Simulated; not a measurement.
# GePH (triplet): correlated methods under varied settings at a displaced geometry (v2)

What do other methods and options give for GePH (triplet) at this geometry, and how long do they take?

The runs use an electronic-structure code, Gaussian basis; the settings change from run to run.

17 further runs of the same task are left out: 4 that didn't finish, 13 set aside as unsound or not needed.

## Step 1: What is computed

The geometry is a PBE0/def2-TZVP stationary point (not a proven minimum) with its atoms shifted at random (size 0.100 Å). No spin-orbit coupling is included. The filled d shell of Ge may be among the frozen orbitals whatever the setting's name suggests; the logs give the count.

3 atoms, charge 0, spin multiplicity 3.

Atoms are counted from 1 here; the program's logs count them from 0.

Bond lengths: Ge1–P2 2.315 Å, Ge1–H3 1.577 Å. Angles: P2–Ge1–H3 92.1°.

As a file:

```
Ge    0.04966   -0.03391    0.68237
P    -0.11521    0.02951   -1.62600
H    -0.03859    1.53665    0.78997
```

## Step 2: MP2 on ROHF/STO-3G

The input, in.yaml:

```yaml
crystal:
  periodic: [false, false, false]
  atoms:
    - {symbol: Ge, position_ang: [0.049662, -0.033907, 0.682366]}
    - {symbol: P, position_ang: [-0.115212, 0.029514, -1.625999]}
    - {symbol: H, position_ang: [-0.038592, 1.536654, 0.789975]}
basis:
  gaussian: {orbitals: STO-3G}
magnetization: {spin_polarized: false, initial_magnetization: 2}
correlation: {method: mp2, electrons: outside_noble_gas}
accuracy: high
output: {forces: true}
```

Run with:

```sh
> dft run in.yaml --threads 1 --pin off --events-out ev --progress --plain --max-ram 2393MiB
```

The log of the run:

```text
Functional definition: HF
  name "HF"
  cite "Fock, Z. Phys. 61, 126 (1930) doi:10.1007/BF01340294"
  parent pbe
  exchange = exact_x
  correlation = 0
397 factors; integrals over basis functions are off by at most 3.8e-9 eV
mean field evaluation 1: about -65011.4046 eV, gradient 4.9e0 eV
mean field evaluation 2: about -65011.4270 eV, gradient 4.9e0 eV
mean field evaluation 4: about -65012.1097 eV, gradient 1.2e0 eV
mean field evaluation 8: about -65012.1248 eV, gradient 6.9e-3 eV
mean field evaluation 16: about -65010.2535 eV, gradient 1.6e-2 eV
mean field evaluation 32: about -65010.2521 eV, gradient 1.9e-2 eV
mean field -65012.12475948 eV, -2389.1515181101 hartree, gradient 1.8e-8 eV, S^2 2.000000; 4 other end points of the search recorded, 0 dependent functions left out
mean field evaluation 64: about -65011.2435 eV, gradient 4.0e0 eV
19 core orbitals not correlated, not the lowest: weight in the atoms' cores, before any rotation towards them, 0.807 or more for the frozen orbitals, at most 0.222 for the correlated occupied ones
reference -65012.12475948 eV, -2389.1515181101 hartree; 6, 4 occupied and 3, 5 virtual orbitals, 397 factors
second order -0.99736464 eV of doubles, -0.03248879 eV of singles
the calculation of the forces begins
Total energy: -65013.15461292 eV, -2389.1893645258 hartree
Atom 0 at     0.049662    -0.033907     0.682366 Å, force    -0.124044     1.490268    -0.475708 eV/Å
Atom 1 at    -0.115212     0.029514    -1.625999 Å, force     0.041013    -0.019385     0.571056 eV/Å
Atom 2 at    -0.038592     1.536654     0.789975 Å, force     0.083032    -1.470883    -0.095348 eV/Å
Dipole moment:    -0.010830     0.054964    -0.107222 e Å
```

It took 1 s on 1 thread of Arm Neoverse V2, shared host.

## Step 3: CCSD/6-31G

The input, in.yaml:

```yaml
crystal:
  periodic: [false, false, false]
  atoms:
    - {symbol: Ge, position_ang: [0.049662, -0.033907, 0.682366]}
    - {symbol: P, position_ang: [-0.115212, 0.029514, -1.625999]}
    - {symbol: H, position_ang: [-0.038592, 1.536654, 0.789975]}
basis:
  gaussian: {orbitals: 6-31G}
magnetization: {spin_polarized: true, initial_magnetization: 2}
hamiltonian: {xc: {name: PBE0}}
correlation: {method: ccsd, electrons: outside_noble_gas, diis_vectors: 12}
```

The command is unchanged.

The log of the run:

```text
Functional definition: PBE0
  name "PBE0"
  cite "Adamo & Barone, J. Chem. Phys. 110, 6158 (1999) doi:10.1063/1.478522"
  cite "Perdew, Burke & Ernzerhof, Phys. Rev. Lett. 77, 3865 (1996) doi:10.1103/PhysRevLett.77.3865"
  parent pbe
  parameter a = 0.25
  parameter kappa = 0.804
  parameter beta = 0.06672455060314922
  exchange = (1 - a)*pbe_x(kappa = kappa, mu = beta*pi^2/3) + a*exact_x
  correlation = pbe_c(beta = beta)
422 factors; integrals over basis functions are off by at most 4.3e-4 eV
mean field evaluation 1: about -65799.1377 eV, gradient 6.1e0 eV
mean field evaluation 2: about -65799.1360 eV, gradient 6.1e0 eV
mean field evaluation 4: about -65799.4167 eV, gradient 1.3e0 eV
mean field evaluation 8: about -65799.4449 eV, gradient 5.8e-2 eV
mean field evaluation 16: about -65799.4451 eV, gradient 1.8e-5 eV
mean field evaluation 32: about -65799.4449 eV, gradient 4.6e-2 eV
mean field -65799.44511000 eV, -2418.0850073266 hartree, gradient 4.3e-6 eV, S^2 2.003985; 4 other end points of the search recorded, 0 dependent functions left out
19 core orbitals not correlated: weight in the atoms' cores, before any rotation towards them, 0.998 or more for the frozen orbitals, at most 0.000 for the correlated occupied ones
reference -65749.06826024 eV, -2416.2336922446 hartree; 6, 4 occupied and 19, 21 virtual orbitals, 422 factors
second order -2.05205544 eV of doubles, -0.19367108 eV of singles
cycle   1  -2.52623308 eV  change   -2.9e-1 eV  update   6.3e-2
cycle   2  -2.68632403 eV  change   -1.6e-1 eV  update   2.5e-2
cycle   3  -2.71465468 eV  change   -2.8e-2 eV  update   1.0e-2
cycle   4  -2.71578978 eV  change   -1.1e-3 eV  update   5.0e-3
cycle   5  -2.71656149 eV  change   -7.7e-4 eV  update   2.4e-3
cycle   6  -2.71669313 eV  change   -1.3e-4 eV  update   1.3e-3
cycle   7  -2.71675202 eV  change   -5.9e-5 eV  update   7.0e-4
cycle   8  -2.71680566 eV  change   -5.4e-5 eV  update   3.4e-4
cycle   9  -2.71673849 eV  change    6.7e-5 eV  update   1.8e-4
cycle  10  -2.71675580 eV  change   -1.7e-5 eV  update   9.1e-5
cycle  11  -2.71676622 eV  change   -1.0e-5 eV  update   4.0e-5
cycle  12  -2.71675830 eV  change    7.9e-6 eV  update   1.7e-5
cycle  13  -2.71675944 eV  change   -1.1e-6 eV  update   8.2e-6
Total energy: -65751.78501967 eV, -2416.3335313124 hartree
```

Run time: 3.2 s. Hardware: 1 thread of Arm Neoverse V2, shared host.

From the report: ⟨S²⟩ of the determinant 2.004 (pure triplet: 2.00); correlation -2.7168 eV; T1 0.017; largest double amplitude 0.06. The orbitals are Kohn-Sham ones, so correlation energy and T1 don't compare with those on Hartree-Fock orbitals.

## Step 4: CCSD(T) on ROHF/cc-pVDZ

The input, in.yaml:

```yaml
crystal:
  periodic: [false, false, false]
  atoms:
    - {symbol: Ge, position_ang: [0.049662, -0.033907, 0.682366]}
    - {symbol: P, position_ang: [-0.115212, 0.029514, -1.625999]}
    - {symbol: H, position_ang: [-0.038592, 1.536654, 0.789975]}
basis:
  gaussian: {orbitals: cc-pVDZ}
magnetization: {spin_polarized: false, initial_magnetization: 2}
correlation: {method: ccsd_t, electrons: outside_noble_gas}
scf: {lower_state_search: off}
```

The command is unchanged.

The log of the run:

```text
Functional definition: HF
  name "HF"
  cite "Fock, Z. Phys. 61, 126 (1930) doi:10.1007/BF01340294"
  parent pbe
  exchange = exact_x
  correlation = 0
these checks for a lower state are left out or cut short: stability, starts, cluster_reference, orbital_swaps, neighbouring_geometries, increment
563 factors; integrals over basis functions are off by at most 1.1e-3 eV
mean field evaluation 1: about -65757.8875 eV, gradient 7.6e0 eV
mean field evaluation 2: about -65757.8906 eV, gradient 7.6e0 eV
mean field evaluation 4: about -65758.8340 eV, gradient 1.9e0 eV
mean field evaluation 8: about -65758.9168 eV, gradient 1.4e-1 eV
mean field -65758.91777539 eV, -2416.5956552501 hartree, gradient 8.9e-6 eV, S^2 2.000000; 0 other end points of the search recorded, 0 dependent functions left out
19 core orbitals not correlated: weight in the atoms' cores, before any rotation towards them, 0.999 or more for the frozen orbitals, at most 0.000 for the correlated occupied ones
reference -65758.91777539 eV, -2416.5956552501 hartree; 6, 4 occupied and 25, 27 virtual orbitals, 563 factors
second order -4.14517070 eV of doubles, -0.08440310 eV of singles
cycle   1  -4.92311902 eV  change   -6.9e-1 eV  update   7.7e-2
cycle   2  -5.19565438 eV  change   -2.7e-1 eV  update   3.2e-2
cycle   3  -5.22413130 eV  change   -2.8e-2 eV  update   1.4e-2
cycle   4  -5.22442426 eV  change   -2.9e-4 eV  update   7.7e-3
cycle   5  -5.22569078 eV  change   -1.3e-3 eV  update   4.3e-3
cycle   6  -5.22630091 eV  change   -6.1e-4 eV  update   2.1e-3
cycle   7  -5.22697970 eV  change   -6.8e-4 eV  update   1.0e-3
cycle   8  -5.22716673 eV  change   -1.9e-4 eV  update   5.6e-4
cycle   9  -5.22700642 eV  change    1.6e-4 eV  update   2.9e-4
cycle  10  -5.22711368 eV  change   -1.1e-4 eV  update   1.3e-4
cycle  11  -5.22710973 eV  change    3.9e-6 eV  update   5.5e-5
cycle  12  -5.22710825 eV  change    1.5e-6 eV  update   2.4e-5
cycle  13  -5.22708948 eV  change    1.9e-5 eV  update   1.1e-5
cycle  14  -5.22709034 eV  change   -8.6e-7 eV  update   5.0e-6
perturbative correction -0.16112109 eV, -0.0059210908 hartree
Total energy: -65764.30598682 eV, -2416.7936683680 hartree
Checks for a lower state left out: stability, starts, cluster_reference, orbital_swaps, neighbouring_geometries, increment
```

It took 0.87 s on 1 thread of Arm Neoverse V2, shared host.

From the report: correlation -5.3882 eV; T1 0.028; largest double amplitude 0.05.

## Step 5: FCI/STO-3G

Changes to in.yaml since step 4:

```diff
@@ -7,5 +7,5 @@
 basis:
-  gaussian: {orbitals: cc-pVDZ}
+  gaussian: {orbitals: STO-3G}
 magnetization: {spin_polarized: false, initial_magnetization: 2}
-correlation: {method: ccsd_t, electrons: outside_noble_gas}
-scf: {lower_state_search: off}
+correlation: {method: fci, electrons: outside_noble_gas}
+output: {forces: true}
```

Same command.

The log of the run:

```text
Functional definition: HF
  name "HF"
  cite "Fock, Z. Phys. 61, 126 (1930) doi:10.1007/BF01340294"
  parent pbe
  exchange = exact_x
  correlation = 0
383 factors; integrals over basis functions are off by at most 3.6e-8 eV
mean field evaluation 1: about -65011.4186 eV, gradient 4.9e0 eV
mean field evaluation 2: about -65011.4266 eV, gradient 4.9e0 eV
mean field evaluation 4: about -65012.1094 eV, gradient 1.2e0 eV
mean field evaluation 8: about -65012.1248 eV, gradient 1.8e-3 eV
mean field evaluation 16: about -65010.2521 eV, gradient 9.0e-5 eV
mean field evaluation 32: about -65007.6670 eV, gradient 7.0e0 eV
mean field -65012.12475942 eV, -2389.1515181079 hartree, gradient 2.1e-6 eV, S^2 2.000000; 4 other end points of the search recorded, 0 dependent functions left out
mean field evaluation 64: about -65012.2272 eV, gradient 9.7e-1 eV
determinant -65012.12475942 eV, -2389.1515181079 hartree, with singles and doubles -65013.73737910 eV, -2389.2107807880 hartree
determinant -65010.25208698 eV, -2389.0826986649 hartree, with singles and doubles -65013.28320236 eV, -2389.1940901005 hartree
determinant -65012.12475942 eV, -2389.1515181079 hartree, with singles and doubles -65013.73940994 eV, -2389.2108554201 hartree
determinant -65010.25208698 eV, -2389.0826986649 hartree, with singles and doubles -65013.31701540 eV, -2389.1953327068 hartree
19 core orbitals not correlated, not the lowest: weight in the atoms' cores, before any rotation towards them, 0.859 or more for the frozen orbitals, at most 0.128 for the correlated occupied ones
reference -65012.12475942 eV, -2389.1515181079 hartree; 6, 4 occupied and 3, 5 virtual orbitals, 383 factors
state -65013.77798033 eV, -2389.2122728556 hartree
the calculation of the forces begins
Total energy: -65013.77798033 eV, -2389.2122728556 hartree
Atom 0 at     0.049662    -0.033907     0.682366 Å, force    -0.093083     1.157408    -0.322783 eV/Å
Atom 1 at    -0.115212     0.029514    -1.625999 Å, force     0.028049    -0.023138     0.381914 eV/Å
Atom 2 at    -0.038592     1.536654     0.789975 Å, force     0.065034    -1.134270    -0.059131 eV/Å
Dipole moment:    -0.010976     0.045449    -0.117638 e Å
```

Run time: 1.3 s. Hardware: 1 thread of Arm Neoverse V2, shared host.

From the report: 7,840 determinants, symmetry A''.

(Continued in part 2 of 2.)
